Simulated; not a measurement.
# MnAu: structure types compared, part 3 of 4

Which of 2 starting structures gives the lowest energy for MnAu? Each is relaxed alike.

DFT PBE, scalar-relativistic, plane waves, PAW. The steps go on from the part before.

### Step 5. Quick check of gap, pressure and forces (candidate B)

File input.yaml:

```yaml
crystal:
  lattice:
    - [3.188725, 0.0, 0.0]
    - [0.0, 3.188725, 0.0]
    - [0.0, 0.0, 3.309863]
  atoms:
    - { symbol: Mn, position: [0.5, 0.5, 0.5], spin: 4.0 }
    - { symbol: Au, position: [0.0, 0.0, 0.0] }
basis:
  ecutwfc: 420
kpoints:
  mp_grid: { grid: [6, 6, 6] }
hamiltonian:
  xc: pbe
scf:
  occupations: { method: gaussian, width: 0.1 }
  lower_state_search: "off"
output:
  forces: true
  stress: true
  eigenvalues: true
  populations: true
magnetization:
  spin_polarized: true
```

Run with:

```console
$ dft run input.yaml --threads 1 --pin off --max-ram 2560MiB --backend cpu --events-out ev --progress --plain --runs-dir out
```

Standard output:

```text
Warning: RAYON_NUM_THREADS=1 ignored (pool sized by the plan → 1); use --threads N
Engine: dft, aarch64-unknown-linux-gnu
Pseudopotentials: kind: paw
Pseudopotential: Mn, paw, valence charge 15, recommended cutoff 420 eV (normal), Mn.paw
Pseudopotential: Au, paw, valence charge 19, recommended cutoff 420 eV (normal), Au.paw
Functional definition: PBE
  parameter kappa = 0.804
  parameter beta = 0.06672455060314922
  exchange = pbe_x(kappa = kappa, mu = beta*pi^2/3)
  correlation = pbe_c(beta = beta)
Crystal: 2 atoms, lattice volume = 33.655 Å³
Basis set: ecut = 420 eV, 675 PW (Γ), exchange–correlation on 48×48×48 points (8 copies of the dense FFT grid, shifted against one another)
Bands: 23, of which v1, the nominal top of the filled ones, is band 17 counted from 1 (16 counted from 0)
Symmetry: 16 space group operations
Space group: P4/mmm (ITA 123), of the structure as read, at distance tolerance 3.2e-5 Å
Magnetic group: BNS 123.339 (UNI 999), of the structure as read, at distance tolerance 3.2e-5 Å
k-points: 40 of 216
Non-local potential: Mn, projectors of the file, l = 0: 3, l = 1: 2, l = 2: 3, l = 3: 1
Non-local potential: Au, projectors of the file, l = 0: 3, l = 1: 2, l = 2: 2, l = 3: 1
PAW form: soft (Blöchl's): semilocal exchange-correlation on the pseudo side does not see the compensation charge
PAW one-centre angular grid: Mn, 590 points (default); XC on 64 Gauss nodes
PAW one-centre angular grid: Au, 590 points (default); XC on 64 Gauss nodes
Initial density: superposition of atomic densities (chi_scale 0.1, normalization cell, long waves kept (reshape's long-wave potential 0.00 eV rms))
Starting moments: Σ|m| = 4 μB on 1 of 2 sites
Initial wavefunctions: pseudopotential atomic-orbital guess
Functional: x = pbe(κ = 0.804, μ = 0.2195149727645171), c = pbe(β = 0.06672455060314922)
SCF iter   1: F=—  HF=-17068.192705 eV  |F-HF|=—  |Δ(HF+E_count)|=         —  Δρ=5.71e-1 (↑2.43e-1 ↓5.71e-1)  dr2=2.83e2  dr2_m=1.32e1  M=0.412 μB ∫|m|=0.474 μB  β_m=0.30  ethr=3.10e-3  ⟨swp⟩=4.2  Hψ=6639  notcnv=0
preconditioner: auto → none  [metal: Δε(μ)=0.015 eV  Ē_g=8.815 eV  σ=0.100 eV  W_gap=0.08  n_scr=6 (ndim 8)  ℏωp=27.2 eV  f_vac=0.000  D(μ)=2.56/eV (n_scr^D=26)  sad-step TF]
SCF iter   2: F=—  HF=-17051.776094 eV  |F-HF|=—  |Δ(HF+E_count)|=    1.64e1  Δρ=1.98e-1 (↑1.98e-1 ↓1.02e-1)  dr2=2.20e1  dr2_m=7.51e-1  M=3.380 μB ∫|m|=3.477 μB  β_m=0.30  ethr=3.10e-3  ⟨swp⟩=4.0  Hψ=5208  notcnv=0  defer=78
SCF iter   3: F=—  HF=-17048.309834 eV  |F-HF|=—  |Δ(HF+E_count)|=    3.47e0  Δρ=6.02e-2 (↑4.05e-2 ↓6.02e-2)  dr2=2.47e0  dr2_m=8.94e-2  M=3.968 μB ∫|m|=4.073 μB  β_m=0.30  ethr=3.10e-3  ⟨swp⟩=3.8  Hψ=4676  notcnv=0  defer=79
SCF iter   4: F=—  HF=-17048.048299 eV  |F-HF|=—  |Δ(HF+E_count)|=   2.62e-1  Δρ=3.70e-2 (↑1.65e-2 ↓3.70e-2)  dr2=4.82e-1  dr2_m=1.26e-1  M=4.032 μB ∫|m|=4.144 μB  β_m=0.30  ethr=3.10e-3  ⟨swp⟩=2.3  Hψ=3207  notcnv=0  defer=82
SCF iter   5: F=—  HF=-17048.083252 eV  |F-HF|=—  |Δ(HF+E_count)|=   3.50e-2  Δρ=2.16e-2 (↑1.54e-2 ↓2.16e-2)  dr2=2.13e-2  dr2_m=1.03e-1  M=4.064 μB ∫|m|=4.178 μB  β_m=0.30  ethr=1.42e-3  ⟨swp⟩=2.9  Hψ=3427  notcnv=0  defer=82
SCF iter   6: F=—  HF=-17048.118847 eV  |F-HF|=—  |Δ(HF+E_count)|=   3.56e-2  Δρ=1.70e-2 (↑1.25e-2 ↓1.70e-2)  dr2=1.32e-2  dr2_m=6.57e-2  M=4.089 μB ∫|m|=4.207 μB  β_m=0.30  ethr=6.27e-5  ⟨swp⟩=2.0  Hψ=3019  notcnv=0  defer=79
Mixer restart at iter 6: flushing history
spin-set hold released at iteration 6 (the charge has settled, or the pull on large starting moments outlasts its swing): the magnetisation degrees of freedom join the quasi-Newton model from the next iteration; the mixer history was flushed
SCF iter   7: F=—  HF=-17048.132625 eV  |F-HF|=—  |Δ(HF+E_count)|=   1.38e-2  Δρ=1.26e-2 (↑1.26e-2 ↓1.09e-2)  dr2=2.26e-3  dr2_m=4.21e-2  M=4.102 μB ∫|m|=4.223 μB  β_m=0.59  ethr=3.90e-5  ⟨swp⟩=2.1  Hψ=2670  notcnv=0  defer=79
SCF iter   8: F=—  HF=-17048.174550 eV  |F-HF|=—  |Δ(HF+E_count)|=   4.19e-2  Δρ=1.37e-2 (↑7.51e-3 ↓1.37e-2)  dr2=1.63e-1  dr2_m=4.18e-3  M=4.134 μB ∫|m|=4.266 μB  β_m=0.18  ethr=6.65e-6  ⟨swp⟩=2.8  Hψ=3720  notcnv=0  defer=79  recentre
SCF iter   9: F=—  HF=-17048.143827 eV  |F-HF|=—  |Δ(HF+E_count)|=   3.07e-2  Δρ=7.64e-3 (↑7.38e-3 ↓7.64e-3)  dr2=2.47e-4  dr2_m=1.73e-2  M=4.126 μB ∫|m|=4.252 μB  β_m=0.43  ethr=6.65e-6  ⟨swp⟩=2.3  Hψ=4191  notcnv=0  defer=83
SCF iter  10: F=—  HF=-17048.150897 eV  |F-HF|=—  |Δ(HF+E_count)|=   7.07e-3  Δρ=7.92e-4 (↑4.02e-4 ↓7.92e-4)  dr2=1.84e-4  dr2_m=8.96e-5  M=4.157 μB ∫|m|=4.295 μB  β_m=0.50  ethr=7.25e-7  ⟨swp⟩=2.2  Hψ=3507  notcnv=0  defer=83
SCF iter  11: F=—  HF=-17048.151016 eV  |F-HF|=—  |Δ(HF+E_count)|=   1.19e-4  Δρ=2.64e-4 (↑2.64e-4 ↓9.72e-5)  dr2=1.13e-5  dr2_m=9.17e-6  M=4.156 μB ∫|m|=4.293 μB  β_m=0.75  ethr=5.41e-7  ⟨swp⟩=2.1  Hψ=2749  notcnv=0  defer=83
SCF iter  12: F=—  HF=-17048.151005 eV  |F-HF|=—  |Δ(HF+E_count)|=   1.01e-5  Δρ=7.71e-5 (↑7.12e-5 ↓7.71e-5)  dr2=9.17e-6  dr2_m=1.01e-7  M=4.157 μB ∫|m|=4.294 μB  β_m=0.67  ethr=3.33e-8  ⟨swp⟩=2.0  Hψ=2594  notcnv=0  defer=83
SCF iter  13: F=—  HF=-17048.151004 eV  |F-HF|=—  |Δ(HF+E_count)|=   1.75e-6  Δρ=1.85e-5 (↑1.57e-5 ↓1.85e-5)  dr2=2.64e-7  dr2_m=8.42e-9  M=4.157 μB ∫|m|=4.295 μB  β_m=0.66  ethr=2.70e-8  ⟨swp⟩=2.2  Hψ=2594  notcnv=0  defer=83
SCF iter  14: F=-17048.151004 eV  HF=-17048.151004 eV  |F-HF|=1.71e-9  |Δ(HF+E_count)|=   4.47e-8  Δρ=6.30e-6 (↑3.12e-6 ↓6.30e-6)  dr2=9.06e-9  dr2_m=5.91e-9  M=4.157 μB ∫|m|=4.295 μB  ethr=2.94e-10  ⟨swp⟩=7.6  Hψ=7834  notcnv=0
the search or the solves at the SCF's close seem to have found levels that the self-consistency loop had missed (the run counts 2). By its estimate they hold under 1e-12 electrons; where the run keeps them, the occupations were computed again with them
SCF 1 converged in 14 iterations: F = -17048.151004 eV  dr2 = 9.06e-9
SCF converged after 14 iterations
Magnetization: 4.1572 μB (19.0786 up, 14.9214 down)
Absolute magnetization: 4.2956 μB (∫|ρ↑−ρ↓|, with the PAW one-centre terms)
Spin contamination: 0.1234 ħ² per cell (⟨S²⟩ above its minimum at these occupations)
Per-site moments (μB) at R_I (Å): [(3.961296879960336, 1.1537310003580281), (0.0990941095918251, 1.1537310003580281)]
Free energy (F): -17048.151004 eV
Harris-Foulkes:  -17048.151004 eV  (|F-HF|=1.71e-9)
Internal energy: -17048.142782 eV  (E = F + TS)
E sigma→0 (E₀):  -17048.146893 eV
Entropy (-TS):   -0.008222 eV (-4.111 meV/atom)
Fermi energy:    17.082268 eV
--- Per-component energies (eV) ---
  E_band       = -493.789172
  E_kinetic    = 903.732727
  E_local      = -3757.673794  (includes V_loc(G=0)·N_el)
  E_nonlocal   = 321.836051
  E_hartree    = 1561.677429
  E_xc         = -339.895712
  E_vxc        = -418.286600  (∫ρ·V_xc dr)
  E_paw        = -11010.875264  (= ΣΔE_a)
  E_vpaw       = -666.753049  (= ΣTr[D̂ρ^β])
  E_aug_tail   = 0.001469  (compensation charges beyond the density's cutoff)
  E_ewald      = -4726.945689
  E_smearing   = -0.008222  (= −TS)
  E_closure    = 0.000000  (closes the sum)
  Σ components = -17048.151004   (vs F -17048.151004, Δ=0.00e0)
--- Forces (eV/Å), atoms counted from 1 ---
  atom   1  Mn     0.00000000     0.00000000     0.00000000
  atom   2  Au    -0.00000000     0.00000000     0.00000000
  max |Σ_I F_I| component: 9.27e-29 eV/Å
--- Stress (GPa, compression-positive) ---
       -1.509036       0.000000       0.000000
        0.000000      -1.509036       0.000000
        0.000000       0.000000      -0.454931
  P = ⅓ Tr σ = -1.1577 GPa (-11.577 kbar)
--- Band table (eV; the first three rows and the last of 80) ---
  k-point 0 ↑: bands = ["-88.9178", "-64.3804", "-40.3330", "-40.3325", "-40.3325", "-33.1198", "-33.1114", "-33.1114", "7.9072", "10.8615", "10.8722", "12.6912", "12.6912", "12.8625", "14.5460", "14.7136", "15.4662", "15.5141", "15.5141", "22.4125", "23.4978", "23.4978", "28.0239"]
  k-point 1 ↑: bands = ["-88.9177", "-64.3802", "-40.3380", "-40.3320", "-40.3320", "-33.1243", "-33.1113", "-33.1113", "8.3470", "11.0096", "11.0917", "12.6631", "12.6631", "12.9634", "14.3585", "14.7485", "15.1941", "15.1941", "15.3417", "20.1194", "24.3903", "24.3903", "29.3139"]
  k-point 2 ↑: bands = ["-88.9175", "-64.3797", "-40.3479", "-40.3311", "-40.3311", "-33.1333", "-33.1112", "-33.1112", "9.4827", "11.3700", "11.6131", "12.6129", "12.6129", "13.2043", "13.9181", "14.6475", "14.6475", "14.7695", "15.0538", "16.9687", "26.6110", "26.6110", "29.4754"]
  k-point 39 ↓: bands = ["-88.8267", "-60.1040", "-40.2542", "-40.2542", "-40.2444", "-28.9444", "-28.9444", "-28.9433", "11.3948", "11.4958", "11.4958", "14.0239", "14.1876", "15.8356", "15.9040", "15.9040", "19.2145", "19.3069", "20.0857", "23.7251", "23.7251", "23.9767", "24.0711"]
--- Löwdin populations: 2 sites ---
  site symbol       q [e]    m [muB]
     0     Mn     14.5665     4.1216
     1     Au     18.9750     0.0879
  spilling = 0.013485 (of n_electrons = 34.000000)
```

It took 7.4 s on 1 thread of Arm Neoverse V1, shared host; peak memory 0.32 GiB.

By site:

| atom | moment in the atom's sphere (μB) | Löwdin electrons |
| --- | --- | --- |
| Mn1 | 3.96 | 14.57 |
| Au2 | 0.10 | 18.98 |

The Löwdin counts miss 0.46 of the 34 electrons, which the atomic orbitals do not span, so they are no charges.

Read-out: pressure -1.2 GPa, largest force 0.00 eV/Å, gap on this mesh none (metal). By this gap the next run takes a mesh of 18×18×16.

(Continued in part 4 of 4.)
